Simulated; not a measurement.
**SrMg2 and its elements: formation energy from the elements**

A script is to give a formation energy from the elements; the system is SrMg2 and its elements.

Program: the Python package of the program. Level of theory: DFT PBEsol, plane waves, PAW. These are calculated values, not measurements.

**What was measured.**

Magnesium, hexagonal close-packed (P6₃/mmc)

Q: What is the spacing of the hexagonal planes?
A: STEM fringes in the Mg layers of a Mg/Co multilayer give c/2 = 0.26 ± 0.01 nm, matching bulk Mg [3]. This agrees with the hexagonal close-packed structure but is too coarse to test a computed c.

Q: How stiff is it?
A: Nanoindentation of a diamond-polished polycrystal gives a Young modulus of 38 ± 2 GPa [2], below the usual 45 GPa or so.

Q: How well does it conduct?
A: At room temperature, a film on glass has a resistivity of 5.69 ± 0.06 μΩ cm, above the usual 4.4 μΩ cm or so, probably because of surface oxide or impurities [1]. Phonons and defects supply all of this, so a static, perfect crystal would show none.

Q: What do core-level spectra show?
A: XPS of an argon-sputtered film puts Mg 2p at 48.7 eV [6], a doubtful value about 1 eV below the usual one. In ball-milled Mg(B₃H₈)₂–MgH₂, a small, broad X-ray absorption peak near 1300 eV is assigned to metallic Mg at the surface [5].

Q: How does its deposition compare with sodium's?
A: In tetrahydrofuran, cyclic voltammetry places Mg deposition 0.57 V above that of Na [4], which is not a difference of standard potentials.

Sources

[1] "The highly tunable Mg-Ni-H switchable mirror system" (2005, arXiv:cond-mat/0503147)
[2] "Enhancing Magnesium Bioactivity for Biomedical Applications: Effects of Laser Texturing and Sandblasting on Surface Properties" (2024, doi:10.3390/ma17204978)
[3] "Investigation of the thermal stability of Mg/Co periodic multilayers for EUV applications" (2011, arXiv:1112.1292)
[4] "Magnesium-Sodium Hybrid Battery With High Voltage, Capacity and Cyclability" (2018, doi:10.3389/fchem.2018.00611)
[5] "Thermal Conversion of Unsolvated Mg(B3H8)2 to BH4– in the Presence of MgH2" (2021, doi:10.1021/acsaem.1c00159)
[6] "Destabilized Passivation Layer on Magnesium-Based Intermetallics as Potential Anode Active Materials for Magnesium Ion Batteries" (2019, doi:10.3389/fchem.2019.00007)

The values used for the comparison:

From “Thermoelastic equation of state and melting of Mg metal at high pressure and high temperature”, 2019, arxiv:1909.00645, for a powder of Mg at 300 K: lattice constant a 3.209 ± 0.002 Å; lattice constant c 5.211 ± 0.003 Å.

The results are compared with them further down.

## Step 1: The system

SrMg2 Fd-3m: It takes space group Fd-3m (No. 227, cubic). The conventional cell has a = 9.090 Å, b = 9.090 Å, c = 9.090 Å, α = 90.00°, β = 90.00°, γ = 90.00°. Around Sr (site symmetry -43m) lie 12 Mg at 3.77 Å and 4 Sr at 3.94 Å. Mg (site symmetry -3m) is surrounded by 6 Mg at 3.21 Å.

Sr Fm-3m: The structure is cubic, space group Fm-3m (No. 225). Conventional cell: a = 6.085 Å, b = 6.085 Å, c = 6.085 Å, α = 90.00°, β = 90.00°, γ = 90.00°. Around Sr (site symmetry m-3m) lie 12 Sr at 4.30 Å.

Mg P6_3/mmc: It takes space group P6_3/mmc (No. 194, hexagonal). Conventional cell: a = 3.209 Å, b = 3.209 Å, c = 5.210 Å, α = 90.00°, β = 90.00°, γ = 120.00°. Mg (site symmetry -6m2) is surrounded by 12 Mg at 3.20 to 3.21 Å.

srmg2_srmg2.vasp, read by the script:

```text
SrMg2
1.0
   0.00000000    4.54475721    4.54475721
   4.54475721    0.00000000    4.54475721
   4.54475721    4.54475721    0.00000000
Sr Mg
2 4
Direct
   0.50000000    0.50000000    0.50000000
   0.75000000    0.75000000    0.75000000
   0.12500000    0.12500000    0.62500000
   0.12500000    0.62500000    0.12500000
   0.62500000    0.12500000    0.12500000
   0.12500000    0.12500000    0.12500000
```

Input file srmg2_sr.xyz:

```xyz
1
Lattice="0.0 3.04235 3.04235 3.04235 0.0 3.04235 3.04235 3.04235 0.0" Properties=species:S:1:pos:R:3 pbc="T T T"
Sr    0.00000000    0.00000000    0.00000000
```

The script reads srmg2_mg.vasp:

```text
Mg
1.0
   3.20930000    0.00000000    0.00000000
  -1.60465000    2.77933533    0.00000000
   0.00000000    0.00000000    5.21030000
Mg
2
Direct
   0.33333333    0.66666667    0.25000000
   0.66666667    0.33333333    0.75000000
```

## Step 2: The code

formation_srmg2.py reads:

```python
# -*- coding: utf-8 -*-
'''Is SrMg2 bound against its elements, after relaxing cells and atoms.'''

from collections import Counter
import csv
import warnings

import dft as az
from ase.io import read
import numpy as np

params = {
    'functional': 'PBEsol',
    'ecut': 460,
    'k_spacing': 0.3,
    'filling': 'gaussian',
    'sigma': 0.05,
}


def run_phase(name, crystal):
    calc = crystal.calculation()
    calc = calc.functional(params['functional'])
    calc = calc.basis(params['ecut'])
    calc = calc.kpoints(spacing=params['k_spacing'])
    calc = calc.occupations(params['filling'], width=params['sigma'])
    calc = calc.stress()
    calc = calc.relax(force_tolerance=0.01, cell=True)
    return calc.run(threads=1)


def counts(outcome):
    return Counter(site.symbol for site in outcome.lattice.sites)

def formation_energy(outcome, mu):
    n = counts(outcome)
    return (outcome.report['energy_sigma0_ev'] - sum(k * mu[element] for element, k in n.items())) / sum(n.values())


def volume_per_atom(outcome):
    return abs(np.linalg.det(outcome.lattice.cell_ang)) / len(outcome.lattice.sites)


def main():
    warnings.simplefilter('ignore', az.DeckWarning)

    phases = {}
    atoms = read('srmg2_srmg2.vasp', format='vasp')
    srmg2 = az.Crystal.from_ase(atoms)
    phases['SrMg2'] = srmg2
    sr = az.Crystal.from_extxyz('srmg2_sr.xyz')
    phases['Sr'] = sr
    atoms = read('srmg2_mg.vasp', format='vasp')
    mg = az.Crystal.from_ase(atoms)
    phases['Mg'] = mg

    done = {name: run_phase(name, crystal) for name, crystal in phases.items()}

    # chemical potentials of the elements at zero temperature
    references = {'Sr': 'Sr', 'Mg': 'Mg'}
    mu = {element: done[name].report['energy_sigma0_ev'] / len(done[name].lattice.sites) for element, name in references.items()}

    target = done['SrMg2']
    heat = formation_energy(target, mu)
    rows = [(name, len(o.lattice.sites), volume_per_atom(o), formation_energy(o, mu)) for name, o in done.items()]
    with open('formation.csv', 'w', newline='') as handle:
        writer = csv.writer(handle)
        writer.writerow(['phase', 'atoms', 'V (A^3/atom)', 'E_form (eV/atom)'])
        writer.writerows([round(v, 4) if isinstance(v, float) else v for v in row] for row in rows)
    print(open('formation.csv').read())


if __name__ == '__main__':
    main()
```

## Step 3: What the engine is handed

The engine receives this input (first run):

```yaml
crystal:
  lattice:
    - [0.0, 4.54475721, 4.54475721]
    - [4.54475721, 0.0, 4.54475721]
    - [4.54475721, 4.54475721, 0.0]
  atoms:
    - { symbol: Sr, position: [0.5, 0.5, 0.5] }
    - { symbol: Sr, position: [0.75, 0.75, 0.75] }
    - { symbol: Mg, position: [0.125, 0.125, 0.625] }
    - { symbol: Mg, position: [0.125, 0.625, 0.125] }
    - { symbol: Mg, position: [0.625, 0.125, 0.125] }
    - { symbol: Mg, position: [0.125, 0.125, 0.125] }
basis:
  ecutwfc: 460.0
kpoints:
  mp_grid:
    kspacing: 0.3
hamiltonian:
  xc: pbesol
scf:
  occupations:
    method: gaussian
    width: 0.05
relax:
  f_tol: 0.01
  cell: {}
output:
  stress: true
```

## Step 4: Running it

Command:

```sh
$ python formation_srmg2.py
```

Output:

```text
phase,atoms,V (A^3/atom),E_form (eV/atom)
SrMg2,6,30.4662,-0.0972
Sr,1,52.1844,0.0
Mg,2,22.5448,0.0
```

It took 14 s on 1 thread of Arm Neoverse V2, shared host; peak memory 0.53 GiB.

## Step 5: Inputs of later runs

The engine's inputs for the other runs:

Run 2, against run 1:

```diff
@@ -3,3 +3,3 @@
-    - [0.0, 4.54475721, 4.54475721]
-    - [4.54475721, 0.0, 4.54475721]
-    - [4.54475721, 4.54475721, 0.0]
+    - [0.0, 3.04235, 3.04235]
+    - [3.04235, 0.0, 3.04235]
+    - [3.04235, 3.04235, 0.0]
@@ -7,6 +7 @@
-    - { symbol: Sr, position: [0.5, 0.5, 0.5] }
-    - { symbol: Sr, position: [0.75, 0.75, 0.75] }
-    - { symbol: Mg, position: [0.125, 0.125, 0.625] }
-    - { symbol: Mg, position: [0.125, 0.625, 0.125] }
-    - { symbol: Mg, position: [0.625, 0.125, 0.125] }
-    - { symbol: Mg, position: [0.125, 0.125, 0.125] }
+    - { symbol: Sr, position: [0.0, 0.0, 0.0] }
```

Run 3, against run 1:

```diff
@@ -3,3 +3,3 @@
-    - [0.0, 4.54475721, 4.54475721]
-    - [4.54475721, 0.0, 4.54475721]
-    - [4.54475721, 4.54475721, 0.0]
+    - [3.2093, 0.0, 0.0]
+    - [-1.60465, 2.77933533, 0.0]
+    - [0.0, 0.0, 5.2103]
@@ -7,6 +7,2 @@
-    - { symbol: Sr, position: [0.5, 0.5, 0.5] }
-    - { symbol: Sr, position: [0.75, 0.75, 0.75] }
-    - { symbol: Mg, position: [0.125, 0.125, 0.625] }
-    - { symbol: Mg, position: [0.125, 0.625, 0.125] }
-    - { symbol: Mg, position: [0.625, 0.125, 0.125] }
-    - { symbol: Mg, position: [0.125, 0.125, 0.125] }
+    - { symbol: Mg, position: [0.33333333, 0.66666667, 0.25] }
+    - { symbol: Mg, position: [0.66666667, 0.33333333, 0.75] }
```

Lines on the test bed's own set-up are left out of the output.

A comment line of the script is reworded here; the code is as run.

## Step 6: Run by run

One row for each of the 3 runs:

```
run           system  space group at the end  energy (eV/atom)  from the elements (meV/atom)  final volume (Å³/atom)  pressure (GPa)  SCF cycles in all  CPU time (s)
  1  SrMg2 (6 atoms)                   Fd-3m        -2438.8683                         -97.2                   30.47            0.01                 19           8.4
  2      Sr (1 atom)                   Fm-3m        -3492.1854                           0.0                   52.18           -0.01                 20           2.2
  3     Mg (2 atoms)                P6_3/mmc        -1912.0639                           0.0                   22.54            0.01                 16           2.7
```

Energies are extrapolated to zero smearing width, as in the script. Totals carry meaning only in balanced differences at one level of theory.

## Step 7: The relaxation of run 1, step by step

Step by step:

| step | energy from step 1 (eV/cell) | largest force component (eV/Å) | pressure (GPa) | volume (Å³) |
| --- | --- | --- | --- | --- |
| 1 | 0.0000 | 0.0000 | -0.67 | 187.74 |
| 2 | -0.0094 | 0.0000 | -0.23 | 184.43 |
| 3 | -0.0105 | 0.0000 | 0.01 | 182.80 |
| 4 | -0.0105 | 0.0000 | 0.01 | 182.80 |

Step 1 is the start. Step 4 repeats the geometry before it on a plane-wave basis chosen anew for that cell, so its energy need not be comparable with the rows above.

Lengths and angles in the start's conventional setting:

|  | before | after | change |
| --- | --- | --- | --- |
| a (Å) | 9.090 | 9.009 | -0.9 % |
| b (Å) | 9.090 | 9.009 | -0.9 % |
| c (Å) | 9.090 | 9.009 | -0.9 % |
| volume (Å³/atom) | 31.29 | 30.47 | -2.6 % |
| shortest distance (Å) | 3.214 | 3.185 | -0.9 % |
| space group (0.01 Å) | Fd-3m | Fd-3m | same |

The run keeps the 48 symmetry operations of the start, so it could not have lowered the symmetry.

## Step 8: Path of the relaxation of run 3

Step by step:

| step | energy from step 1 (eV/cell) | largest force component (eV/Å) | pressure (GPa) | volume (Å³) |
| --- | --- | --- | --- | --- |
| 1 | 0.0000 | 0.0000 | -1.05 | 46.47 |
| 2 | -0.0046 | 0.0000 | -0.22 | 45.38 |
| 3 | -0.0048 | 0.0000 | 0.01 | 45.09 |
| 4 | -0.0047 | 0.0000 | 0.01 | 45.09 |

Step 1 is the start. Step 4 repeats the geometry before it on a plane-wave basis chosen anew for that cell, so its energy need not be comparable with the rows above.

|  | before | after | change |
| --- | --- | --- | --- |
| a (Å) | 3.209 | 3.173 | -1.1 % |
| b (Å) | 3.209 | 3.173 | -1.1 % |
| c (Å) | 5.210 | 5.172 | -0.7 % |
| volume (Å³/atom) | 23.24 | 22.54 | -3.0 % |
| shortest distance (Å) | 3.197 | 3.169 | -0.9 % |
| space group (0.01 Å) | P6_3/mmc | P6_3/mmc | same |

Forces and stress were held to the start's 24 operations: a distortion of lower symmetry was not tested.

## Step 9: Outcome

| quantity | value |
| --- | --- |
| runs compared | 3 |
| energy of SrMg2 (run 1) from the elements | -97 meV/atom |

In words: SrMg2 lies 97 meV/atom below its elements, which says nothing yet of competing compounds. In run 1, the volume shrank by 2.6 % over 2 moves, and the space group stayed Fd-3m. Against the measured lattice constant a of Mg, 3.209 Å (300 K; powder; quoted in “Thermoelastic equation of state and melting of Mg metal at high pressure and high temperature”, 2019, arxiv:1909.00645), the calculated 3.173 Å is off by -1.1 %. Against the measured lattice constant c of Mg, 5.211 Å (300 K; powder; quoted in “Thermoelastic equation of state and melting of Mg metal at high pressure and high temperature”, 2019, arxiv:1909.00645), the calculated 5.172 Å is off by -0.7 %. 2 values of this kind are on record (5.211 to 5.213 Å); this one was drawn at random, those with a stated uncertainty first. That is the cell relaxed with PBEsol, without thermal expansion or zero-point motion. In run 3, over 2 moves the cell shrank by 3.0 % in volume, and the space group stayed P6_3/mmc. The compound is the structure given, not necessarily its lowest; energies are at zero temperature, with no correction for gases. A semilocal functional's error on such energies is often 0.05 to 0.1 eV an atom, and 0.1 to 0.3 eV against gases such as O2 or F2.
